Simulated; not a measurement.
# KPbO3: the effect of target pressure

KPbO3:

```
Pb K O
1.0
     4.36078    0.00000    0.00000
     0.00000    4.36078    0.00000
     0.00000    0.00000    4.36078
Pb K O
1 1 3
Direct
  0.50000 0.50000 0.50000
  0.00000 0.00000 0.00000
  0.00000 0.50000 0.50000
  0.50000 0.00000 0.50000
  0.50000 0.50000 0.00000
```

The cell comes from a database or a generator and needn't be the stable form of this composition.

Alike in all runs:

| Property | Result |
| --- | --- |
| Program | unnamed code |
| Task | relaxation of cell and atoms |
| Functional | PBEsol |
| Potentials or basis | built-in PAW |
| Cutoff | 420 eV (not typed: the program's choice for these potentials) |
| k mesh | 6 × 6 × 6 |
| Occupations | fermi-dirac, width 0.05 eV |
| Spin | no spin polarisation |

Each run relaxes the cell or the atoms first.

Q: One run gave: relaxed volume 14.85 Å³/atom. Which target pressure did it use?
A. 2 GPa
B. 30 GPa
C. 20 GPa
D. 5 GPa
E. 10 GPa

A: D.

```csv
target pressure,relaxed volume (Å³/atom)
0 GPa,15.62
2 GPa,15.28
5 GPa,14.85
10 GPa,14.24
20 GPa,13.22
30 GPa,12.50
```

Caveats: the plane-wave basis is chosen anew once the cell has moved, so the energies of steps on either side of that aren't comparable; an odd number of electrons without spin polarisation forces a metal; a magnetic or distorted state may lie lower; the PAW data sets come from PBE, with cores solved anew for the run's functional, which leaves a small shift of forces and pressure; the volume moved by over 15 % (some runs).

Run times: 6 timed runs behind this (PBEsol cell relaxation; inputs of 5 atoms) took 5.8 to 8.1 s of wall time each (median 6.7 s), on 2 threads of Intel Xeon 6975P-C (Granite Rapids). Launch command: `dft run input.yaml --threads 2 --pin off --max-ram 5632MiB --backend cpu --events-out ev --progress --plain --runs-dir out`. The hosts were shared, and the program was a development build.
